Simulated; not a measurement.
# AlAs: stress in a strained cell

Aim: deform AlAs (equal xx and yy strain of -1 %) and compute stress, forces and field gradients with LAPW, PAW and all-electron datasets made for the crystal.

Method: DFT PBE, scalar-relativistic.

### 1 The system as given

The structure is cubic, space group F-43m (No. 216). The conventional cell has a = 5.661 Å, b = 5.661 Å, c = 5.661 Å, α = 90.00°, β = 90.00°, γ = 90.00°. Al (site symmetry -43m) is surrounded by 4 As at 2.45 Å. As (site symmetry -43m) is surrounded by 4 Al at 2.45 Å.

Coordinates:

```cif
data_structure
_symmetry_space_group_name_H-M 'P 1'
_symmetry_Int_Tables_number 1
_cell_length_a 4.0028
_cell_length_b 4.0028
_cell_length_c 4.0028
_cell_angle_alpha 60.000
_cell_angle_beta 60.000
_cell_angle_gamma 60.000
_cell_volume 45.35
loop_
_atom_site_label
_atom_site_type_symbol
_atom_site_fract_x
_atom_site_fract_y
_atom_site_fract_z
_atom_site_occupancy
Al1 Al 0.00000 0.00000 0.00000 1
As1 As 0.75000 0.75000 0.75000 1
```

Atoms are numbered in the order of the input: Al1, As2.

### 2 The deformed structure

Space group F-43m before, I-4m2 after.

### 3 All-electron LAPW

The input, input.yaml:

```yaml
crystal:
  lattice:
    - [0.0, 2.802096, 2.8304]
    - [2.802096, 0.0, 2.8304]
    - [2.802096, 2.802096, 0.0]
  atoms:
    - { symbol: Al, position: [0.0, 0.0, 0.0] }
    - { symbol: As, position: [0.75, 0.75, 0.75] }
kpoints:
  mp_grid: { grid: [10, 10, 10] }
  band_path:
    path:
      - [0.0, 0.0, 0.0]
      - [0.5, 0.0, 0.5]
      - [0.75, 0.25, 0.5]
      - [0.5, 0.5, 0.5]
      - [0.0, 0.0, 0.0]
      - [0.5, 0.5, 0.0]
      - [0.6274875, 0.6274875, 0.254975]
      - [0.3725125, 0.3725125, 0.745025]
      - [0.0, 0.0, 0.0]
    npoints: 5
scf:
  occupations: { method: fermi_dirac, width: 0.05 }
hamiltonian:
  xc: pbe
  pseudopotentials: { kind: all_electron, lapw: { basis_error: 0.0005 } }
output:
  forces: true
  stress: true
  eigenvalues: true
```

Started as:

```bash
$ dft run input.yaml --threads 1 --pin off --max-ram 3072MiB --backend cpu --events-out ev --progress --plain --runs-dir out
```

What it wrote, cut to the lines that bear on the results:

```text
LAPW: plane waves up to 8.662 Å⁻¹, error target 5.0e-4 eV per atom; small_component_spin mean_spin; Al in spheres of 1.134 Å, 11 of its electrons in bands, Dirac shells []; As in spheres of 1.301 Å, 23 of its electrons in bands, Dirac shells []
[...]
Pseudopotentials: kind: all_electron
Pseudopotential: Al, LAPW, valence charge 11, Koelling and Harmon's equation, gaussian nucleus
Pseudopotential: As, LAPW, valence charge 23, Koelling and Harmon's equation, gaussian nucleus
Functional definition: PBE
[...]
Crystal: 2 atoms, lattice volume = 44.447 Å³
Basis set: ecut = 285.8449461364262 eV, 531 PW (Γ), exchange–correlation at level 2
Bands: 21, of which v1, the nominal top of the filled ones, is band 17 counted from 1 (16 counted from 0)
Symmetry: 8 space group operations
Space group: I-4m2 (ITA 119), of the structure as read, at distance tolerance 3.5e-5 Å
k-points: 102 of 1000 (time reversal used)
[...]
SCF iter   1: F=—  HF=-68132.610497 eV  |F-HF|=—  |Δ(HF+E_count)|=         —  Δρ=3.67e-2  dr2=8.83e-1  ethr=2.60e-3  ⟨swp⟩=2.0  Hψ=14072  notcnv=0
[...]
the basis was enlarged: its passes take 421.9 KiB over the memory plan, 1 of 1 planned eigensolver slots
[...]
SCF iter   7: F=-68132.396031 eV  HF=-68132.396031 eV  |F-HF|=2.48e-8  |Δ(HF+E_count)|=   6.08e-7  Δρ=5.55e-6  dr2=1.09e-8  ethr=6.49e-10  ⟨swp⟩=3.0  Hψ=6372  notcnv=0
[...]
NSCF: frozen V_eff on 41 k-points
SCF converged after 7 iterations
Free energy (F): -68132.396031 eV
[...]
E sigma→0 (E₀):  -68132.396031 eV
Entropy (-TS):   -0.000000 eV (-0.000 meV/atom)
Fermi energy:    8.323336 eV
[...]
--- Forces (eV/Å), atoms counted from 1 ---
  atom   1  Al    -0.00000000     0.00000000    -0.00000000
  atom   2  As     0.00000000     0.00000000     0.00000000
[...]
--- Stress (GPa, compression-positive) ---
        4.376901       0.000000       0.000000
        0.000000       4.376901       0.000000
        0.000000       0.000000       3.828276
  P = ⅓ Tr σ = 4.1940 GPa (41.940 kbar)
--- Band table (eV; the first three rows and the last of 102) ---
  k-point 0: bands = ["-176.3534", "-119.7262", "-119.7252", "-119.7252", "-95.2341", "-56.6976", "-56.6976", "-56.6951", "-26.7829", "-26.7829", "-26.7818", "-26.7720", "-26.7707", "-4.3813", "7.5665", "7.6171", "7.6171", "9.8126", "11.9300", "11.9300", "11.9453"]
[...]
```

It took 26 s on 1 thread of Intel Xeon Platinum 8488C (Sapphire Rapids), shared host; peak memory 0.44 GiB.

Read from it: pressure 4.19 GPa; gap 1.37 eV, indirect from Γ to X.

### 4 PAW on the default files

The input, input.yaml:

```yaml
crystal:
  lattice:
    - [0.0, 2.802096, 2.8304]
    - [2.802096, 0.0, 2.8304]
    - [2.802096, 2.802096, 0.0]
  atoms:
    - { symbol: Al, position: [0.0, 0.0, 0.0] }
    - { symbol: As, position: [0.75, 0.75, 0.75] }
kpoints:
  mp_grid: { grid: [10, 10, 10] }
scf:
  occupations: { method: fermi_dirac, width: 0.05 }
hamiltonian:
  xc: pbe
  pseudopotentials: { kind: paw }
output:
  forces: true
  stress: true
  eigenvalues: true
  efg: { contact_densities: true }
```

Started as:

```bash
$ dft run input.yaml --threads 1 --pin off --max-ram 3072MiB --backend cpu --events-out ev --progress --plain --runs-dir out
```

What it wrote, cut to the lines that bear on the results:

```text
[...]
Pseudopotentials: kind: paw
Pseudopotential: Al, paw, valence charge 3, recommended cutoff 420 eV (normal)
Pseudopotential: As, paw, valence charge 15, recommended cutoff 420 eV (normal)
Functional definition: PBE
[...]
Crystal: 2 atoms, lattice volume = 44.447 Å³
Basis set: ecut = 420 eV, 893 PW (Γ), exchange–correlation on 54×54×54 points (8 copies of the dense FFT grid, shifted against one another)
Bands: 13, of which v1, the nominal top of the filled ones, is band 9 counted from 1 (8 counted from 0)
Symmetry: 8 space group operations
Space group: I-4m2 (ITA 119), of the structure as read, at distance tolerance 3.5e-5 Å
k-points: 102 of 1000 (time reversal used)
[...]
SCF iter   1: F=—  HF=-5394.584095 eV  |F-HF|=—  |Δ(HF+E_count)|=         —  Δρ=1.60e-3  dr2=2.07e-3  ethr=1.77e-3  ⟨swp⟩=5.6  Hψ=8017  notcnv=0
[...]
Fermi energy:    7.312749 eV
[...]
--- Forces (eV/Å), atoms counted from 1 ---
  atom   1  Al    -0.00000000    -0.00000000    -0.00000000
  atom   2  As     0.00000000    -0.00000000     0.00000000
[...]
--- Stress (GPa, compression-positive) ---
        4.402531       0.000000      -0.000000
        0.000000       4.402531       0.000000
       -0.000000       0.000000       3.855116
  P = ⅓ Tr σ = 4.2201 GPa (42.201 kbar)
--- PAW observables at the nuclei: V_zz in 10²¹ V/m², potentials from the cell's mean, atoms counted from 1 ---
  atom   1  Al V_zz =    -0.079468   η = 0.0000   by run symmetry: allowed
            electrostatic potential = -1227.911696 V   contact ρ = 10084.879353 e/Å³
  atom   2  As V_zz =    +0.276127   η = 0.0000   by run symmetry: allowed
            electrostatic potential = -4513.607341 V   contact ρ = 235485.677217 e/Å³
--- Band table (eV; the first three rows and the last of 102) ---
  k-point 0: bands = ["-27.7808", "-27.7808", "-27.7796", "-27.7697", "-27.7683", "-5.3888", "6.5550", "6.6055", "6.6055", "8.8022", "10.9233", "10.9233", "10.9385"]
[...]
```

Wall time 4.9 s (1 thread of Intel Xeon Platinum 8488C (Sapphire Rapids), shared host); peak memory 0.44 GiB.

Read from it: pressure 4.22 GPa; gap on the k mesh 1.38 eV; Vzz Al1 -0.08 (η = 0.00), As2 0.28 (η = 0.00) (10²¹ V/m²).

### 5 All-electron PAW on datasets made for the crystal

Changes to input.yaml since step 4:

```diff
@@ -14,3 +14,3 @@
   xc: pbe
-  pseudopotentials: { kind: paw }
+  pseudopotentials: { kind: all_electron, datasets: crystal }
 output:
```

Started as:

```bash
$ dft run input.yaml --threads 1 --pin off --max-ram 3072MiB --backend cpu --events-out ev --progress --plain --runs-dir out
```

What it wrote, cut to the lines that bear on the results:

```text
[...]
Pseudopotentials: kind: all_electron
Pseudopotential: Al, paw, valence charge 11, recommended cutoff 180 eV (normal), Koelling and Harmon's equation, gaussian nucleus
Pseudopotential: As, paw, valence charge 15, recommended cutoff 180 eV (normal), Koelling and Harmon's equation, gaussian nucleus
Functional definition: PBE
[...]
Crystal: 2 atoms, lattice volume = 44.447 Å³
Basis set: ecut = 180 eV, 259 PW (Γ), exchange–correlation on 48×48×48 points (8 copies of the dense FFT grid, shifted against one another)
Bands: 8, of which v1, the nominal top of the filled ones, is band 4 counted from 1 (3 counted from 0)
Symmetry: 8 space group operations
Space group: I-4m2 (ITA 119), of the structure as read, at distance tolerance 3.5e-5 Å
k-points: 102 of 1000 (time reversal used)
[...]
--- Forces (eV/Å), atoms counted from 1 ---
  atom   1  Al    -0.00000000    -0.00000000    -0.00000000
  atom   2  As     0.00000000     0.00000000    -0.00000000
[...]
--- Stress (GPa, compression-positive) ---
        4.374646      -0.000000      -0.000000
       -0.000000       4.374646       0.000000
       -0.000000       0.000000       3.826130
  P = ⅓ Tr σ = 4.1918 GPa (41.918 kbar)
  It holds what live shells' own plane waves past their cutoff add
--- PAW observables at the nuclei: V_zz in 10²¹ V/m², potentials from the cell's mean, atoms counted from 1 ---
  atom   1  Al V_zz =    -0.081306   η = 0.0000   by run symmetry: allowed
            electrostatic potential = -1227.771093 V   contact ρ = 10091.019050 e/Å³
  atom   2  As V_zz =    +0.274512   η = 0.0000   by run symmetry: allowed
            electrostatic potential = -4513.525218 V   contact ρ = 235557.017702 e/Å³
--- Band table (eV; the first three rows and the last of 102) ---
  k-point 0: bands = ["-4.3813", "7.5665", "7.6171", "7.6171", "9.8127", "11.9300"]
[...]
```

Run time: 7.8 s. Hardware: 1 thread of Intel Xeon Platinum 8488C (Sapphire Rapids), shared host; peak memory 0.51 GiB.

Read from it: pressure 4.19 GPa; gap on the k mesh 1.38 eV; Vzz Al1 -0.08 (η = 0.00), As2 0.27 (η = 0.00) (10²¹ V/m²).

### 6 Stress and forces compared

Stress (GPa, compression positive):

```csv
method,xx,yy,zz,yz,xz,xy
LAPW,4.38,4.38,3.83,0.00,0.00,0.00
PAW,4.40,4.40,3.86,0.00,0.00,0.00
crystal datasets,4.37,4.37,3.83,0.00,0.00,0.00
```

| method | pressure (GPa) | gap on the k mesh (eV) | Vzz Al1 (10²¹ V/m²) | Vzz As2 (10²¹ V/m²) | SCF cycles, all passes |
| --- | --- | --- | --- | --- | --- |
| LAPW | 4.19 | 1.37 | – | – | 7 |
| PAW | 4.22 | 1.38 | -0.08 | 0.28 | 6 |
| crystal datasets | 4.19 | 1.38 | -0.08 | 0.27 | 7 |

### 7 Summary of results

| quantity | value |
| --- | --- |
| pressure | LAPW 4.19, PAW 4.22, crystal datasets 4.19 GPa |
| largest shear or deviatoric stress (LAPW) | 0.37 GPa |

**Reading.** The largest part of the stress beyond the pressure is 0.37 GPa in size, in the zz component; the atoms are carried along and not relaxed. No run of the undeformed cell stands beside it, so the pressure holds what the given cell had before the change. PAW: stress within 0.03 GPa of LAPW. Crystal datasets: stress within 0.01 GPa of LAPW.
